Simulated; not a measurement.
# CH₃ClO₂Si: single points with varied inputs, part 2 of 2

Gaussian basis; the settings change from run to run.

## (7) PBEsol/cc-pVTZ

Set apart from the defaults: charge +1, multiplicity 2, restricted open-shell orbitals, D3(BJ) with three-body dispersion.

File in.yaml:

```yaml
crystal:
  periodic: [false, false, false]
  atoms:
    - {symbol: Cl, position_ang: [-2.195871, 0.509656, 0.974368]}
    - {symbol: C, position_ang: [-0.524188, 0.766622, 0.397635]}
    - {symbol: O, position_ang: [0.378461, -0.100723, 1.032016]}
    - {symbol: Si, position_ang: [0.716137, -0.757858, -0.470624]}
    - {symbol: O, position_ang: [-0.384373, 0.408684, -0.952118]}
    - {symbol: H, position_ang: [-0.298604, 1.817288, 0.580653]}
    - {symbol: H, position_ang: [2.098741, -0.537850, -0.945701]}
    - {symbol: H, position_ang: [0.301897, -2.163018, -0.672126]}
basis:
  gaussian: {orbitals: cc-pVTZ}
total_charge: 1
magnetization: {spin_polarized: false, initial_magnetization: 1}
hamiltonian: {xc: {name: PBEsol}, dispersion: d3bjatm}
output: {forces: true}
```

Run with:

```bash
dft run in.yaml --threads 2 --pin off --events-out ev --progress --plain --max-ram 4352MiB
```

The program printed, shortened:

```text
Functional definition: PBEsol
  name "PBEsol"
  cite "Perdew et al., Phys. Rev. Lett. 100, 136406 (2008) doi:10.1103/PhysRevLett.100.136406"
  cite "Perdew, Burke & Ernzerhof, Phys. Rev. Lett. 77, 3865 (1996) doi:10.1103/PhysRevLett.77.3865"
  parent pbesol
[...]
1226 factors; their error is unknown
[...]
mean field -25508.02465240 eV, -937.4026160156 hartree, gradient 2.1e-6 eV, S^2 0.750000; 13 other end points of the search recorded, 0 dependent functions left out
[...]
reference -25508.02468912 eV, -937.4026173650 hartree; 28, 27 occupied and 172, 173 virtual orbitals, 1226 factors
Total energy: -25508.09650679 eV, -937.4052566159 hartree
Atom 0 at    -2.195871     0.509656     0.974368 Å, force     0.027455     0.620850     0.148842 eV/Å
Atom 1 at    -0.524188     0.766622     0.397635 Å, force    -0.370493    -2.633147    -0.533594 eV/Å
Atom 2 at     0.378461    -0.100723     1.032016 Å, force    -0.100918     0.665854     1.106465 eV/Å
Atom 3 at     0.716137    -0.757858    -0.470624 Å, force     0.980638    -0.300986    -0.454298 eV/Å
Atom 4 at    -0.384373     0.408684    -0.952118 Å, force    -0.669011     1.045218    -0.371152 eV/Å
Atom 5 at    -0.298604     1.817288     0.580653 Å, force     0.045599     1.064787     0.255843 eV/Å
Atom 6 at     2.098741    -0.537850    -0.945701 Å, force     0.450711     0.087500    -0.150818 eV/Å
Atom 7 at     0.301897    -2.163018    -0.672126 Å, force    -0.363981    -0.550076    -0.001288 eV/Å
Dipole moment:     0.599523    -0.259537    -0.297130 e Å
```

Wall time 50 s (2 threads of Arm Neoverse V1, shared host); peak memory 0.63 GiB.

Largest force 2.712 eV/Å.

## (8) PBE/aug-pcseg-2

This run has unrestricted orbitals, D4 dispersion, the search for lower states set to full.

in.yaml, as its differences from that of step 7:

```diff
@@ -12,6 +12,5 @@
 basis:
-  gaussian: {orbitals: cc-pVTZ}
-total_charge: 1
-magnetization: {spin_polarized: false, initial_magnetization: 1}
-hamiltonian: {xc: {name: PBEsol}, dispersion: d3bjatm}
-output: {forces: true}
+  gaussian: {orbitals: aug-pcseg-2}
+magnetization: {spin_polarized: true, initial_magnetization: 0}
+hamiltonian: {xc: {name: PBE}, dispersion: d4}
+scf: {lower_state_search: full}
```

Launched as before.

The program printed:

```text
Functional definition: PBE
  name "PBE"
  cite "Perdew, Burke & Ernzerhof, Phys. Rev. Lett. 77, 3865 (1996) doi:10.1103/PhysRevLett.77.3865"
  parent pbe
  parameter kappa = 0.804
  parameter beta = 0.06672455060314922
  exchange = pbe_x(kappa = kappa, mu = beta*pi^2/3)
  correlation = pbe_c(beta = beta)
1430 factors; their error is unknown
mean field evaluation 1: about -25560.5772 eV, gradient 5.1e1 eV
mean field evaluation 2: about -25508.7890 eV, gradient 1.2e2 eV
mean field evaluation 4: about -25569.8751 eV, gradient 5.2e0 eV
mean field evaluation 8: about -25569.9846 eV, gradient 2.6e-1 eV
mean field evaluation 16: about -25569.9365 eV, gradient 1.5e-4 eV
mean field evaluation 32: about -25541.5608 eV, gradient 2.6e1 eV
mean field -25569.93650243 eV, -939.6778345387 hartree, gradient 1.5e-5 eV, S^2 0.000000; 0 other end points of the search recorded, 0 dependent functions left out
reference -25569.93657049 eV, -939.6778370401 hartree; 28, 28 occupied and 279, 279 virtual orbitals, 1430 factors
Total energy: -25570.13333503 eV, -939.6850680034 hartree
```

Wall time 16 s (2 threads of Arm Neoverse V1, shared host); peak memory 0.86 GiB.

⟨S²⟩ 0.000.

## (9) SPW92/pcseg-2

This run has relativity set to none.

in.yaml, as its differences from that of step 8:

```diff
@@ -12,5 +12,4 @@
 basis:
-  gaussian: {orbitals: aug-pcseg-2}
-magnetization: {spin_polarized: true, initial_magnetization: 0}
-hamiltonian: {xc: {name: PBE}, dispersion: d4}
-scf: {lower_state_search: full}
+  gaussian: {orbitals: pcseg-2}
+hamiltonian: {xc: {name: SPW92}, pseudopotentials: {relativity: none}}
+output: {forces: true}
```

The command is unchanged.

The program printed, shortened:

```text
Functional definition: SPW92
  name "SPW92"
  cite "Dirac, Proc. Camb. Phil. Soc. 26, 376 (1930) doi:10.1017/S0305004100016108"
  cite "Slater, Phys. Rev. 81, 385 (1951) doi:10.1103/PhysRev.81.385"
  cite "Perdew & Wang, Phys. Rev. B 45, 13244 (1992) doi:10.1103/PhysRevB.45.13244"
[...]
1152 factors; their error is unknown
[...]
mean field -25474.01750694 eV, -936.1528764709 hartree, gradient 3.1e-5 eV, S^2 0.000000; 0 other end points of the search recorded, 0 dependent functions left out
[...]
reference -25474.01755150 eV, -936.1528781084 hartree; 28, 28 occupied and 172, 172 virtual orbitals, 1152 factors
Total energy: -25474.01755150 eV, -936.1528781084 hartree
Atom 0 at    -2.195871     0.509656     0.974368 Å, force     0.024582    -0.009666    -0.011933 eV/Å
Atom 1 at    -0.524188     0.766622     0.397635 Å, force     0.050519    -0.447933    -0.134425 eV/Å
Atom 2 at     0.378461    -0.100723     1.032016 Å, force    -0.064734     0.056154     0.045684 eV/Å
Atom 3 at     0.716137    -0.757858    -0.470624 Å, force    -0.118426     0.099931     0.071187 eV/Å
Atom 4 at    -0.384373     0.408684    -0.952118 Å, force    -0.068775     0.058853     0.035173 eV/Å
Atom 5 at    -0.298604     1.817288     0.580653 Å, force     0.059388     0.379734     0.074660 eV/Å
Atom 6 at     2.098741    -0.537850    -0.945701 Å, force     0.189170     0.060823    -0.057114 eV/Å
Atom 7 at     0.301897    -2.163018    -0.672126 Å, force    -0.071723    -0.197894    -0.023232 eV/Å
Dipole moment:     0.452277    -0.132102    -0.207801 e Å
```

Wall time 2.3 s (2 threads of Arm Neoverse V1, shared host).

Largest force 0.470 eV/Å, dipole 2.47 D.

## (10) BLYP/def2-mTZVP

Set apart from the defaults: atoms shaken by 0.03 Å, D3(BJ) dispersion, high accuracy, the search for lower states set to light.

File in.yaml:

```yaml
crystal:
  periodic: [false, false, false]
  atoms:
    - {symbol: Cl, position_ang: [-2.193011, 0.526511, 0.983337]}
    - {symbol: C, position_ang: [-0.510430, 0.740383, 0.430477]}
    - {symbol: O, position_ang: [0.410226, -0.110572, 1.015017]}
    - {symbol: Si, position_ang: [0.651831, -0.770176, -0.460282]}
    - {symbol: O, position_ang: [-0.384576, 0.454897, -0.979297]}
    - {symbol: H, position_ang: [-0.308329, 1.766831, 0.584313]}
    - {symbol: H, position_ang: [2.104174, -0.534545, -0.928086]}
    - {symbol: H, position_ang: [0.346931, -2.157922, -0.682713]}
basis:
  gaussian: {orbitals: def2-mTZVP}
hamiltonian: {xc: {name: BLYP}, dispersion: d3bj}
accuracy: high
scf: {lower_state_search: light}
output: {forces: true}
```

The command is unchanged.

The program printed, shortened:

```text
Functional definition: BLYP
  name "BLYP"
  cite "Becke, Phys. Rev. A 38, 3098 (1988) doi:10.1103/PhysRevA.38.3098"
  cite "Lee, Yang & Parr, Phys. Rev. B 37, 785 (1988) doi:10.1103/PhysRevB.37.785"
[...]
2380 factors; integrals over basis functions are off by at most 4.0e-9 eV
[...]
mean field -25581.86933902 eV, -940.1163581950 hartree, gradient 4.2e-8 eV, S^2 0.000000; 0 other end points of the search recorded, 0 dependent functions left out
[...]
reference -25581.86939429 eV, -940.1163602262 hartree; 28, 28 occupied and 92, 92 virtual orbitals, 2380 factors
Total energy: -25582.27828354 eV, -940.1313866291 hartree
Atom 0 at    -2.193011     0.526511     0.983337 Å, force    -1.185210    -0.387570     0.514889 eV/Å
Atom 1 at    -0.510430     0.740383     0.430477 Å, force    -0.412034     1.183520    -0.874806 eV/Å
Atom 2 at     0.410226    -0.110572     1.015017 Å, force    -0.029747    -0.231696     2.183124 eV/Å
Atom 3 at     0.651831    -0.770176    -0.460282 Å, force     2.800651    -0.311397    -2.358148 eV/Å
Atom 4 at    -0.384576     0.454897    -0.979297 Å, force    -0.281960    -0.444666    -0.017748 eV/Å
Atom 5 at    -0.308329     1.766831     0.584313 Å, force     0.417284     1.218325     0.411950 eV/Å
Atom 6 at     2.104174    -0.534545    -0.928086 Å, force    -0.797165    -0.187936     0.194981 eV/Å
Atom 7 at     0.346931    -2.157922    -0.682713 Å, force    -0.511818    -0.838580    -0.054241 eV/Å
Dipole moment:     0.317227    -0.154360    -0.114035 e Å
```

Run time: 8 s. Hardware: 2 threads of Arm Neoverse V1, shared host; peak memory 0.35 GiB.

Largest force 3.674 eV/Å, dipole 1.78 D.

## (11) The runs in one table

```
             level  charge  multiplicity  geometry  functions  energy (eV)   time
  B3LYP5/def2-SVPD       1             2   relaxed        141   -25555.472   51 s
   RPA/def2-mTZVPP       0             1    shaken        136   -25553.356   15 s
CAM-B3LYP/def2-SVP       0             1    shaken         93   -25569.071    4 s
SPW92/x2c-TZVPPall       0             1   relaxed        219   -25531.254  2.9 s
      PBE0/cc-pVDZ      -1             2   relaxed         93   -25567.000  4.2 s
    PBEsol/cc-pVTZ       1             2   relaxed        200   -25508.097   50 s
   PBE/aug-pcseg-2       0             1   relaxed        307   -25570.133   16 s
     SPW92/pcseg-2       0             1   relaxed        200   -25474.018  2.3 s
   BLYP/def2-mTZVP       0             1    shaken        120   -25582.278    8 s
```

## (12) What came out

What follows sums up all 2 parts.

| quantity | value |
| --- | --- |
| runs | 9 |
| quickest | SPW92/pcseg-2, 2.3 s |
| slowest | B3LYP5/def2-SVPD, 51 s |
| spread of total energies, same state and geometry | 96.1 eV |
| dipole, same state and geometry | 2.30 to 2.47 D |

B3LYP5/def2-SVPD took 22 times as long as SPW92/pcseg-2. The jobs differ in tasks and options as well as level. The totals spread over 96 eV; they can't be compared across methods or bases. Some of these runs are scalar-relativistic and others not, which shifts the totals of all-electron atoms past neon by eV; core potentials, where a basis has them, take the core out of the total altogether. At the PBE0-D4/def2-TZVP geometry and in the same state, runs without warnings or point charges leave forces up to 0.47 eV/Å (SPW92/pcseg-2), against 4.3 eV/Å where the atoms were moved.
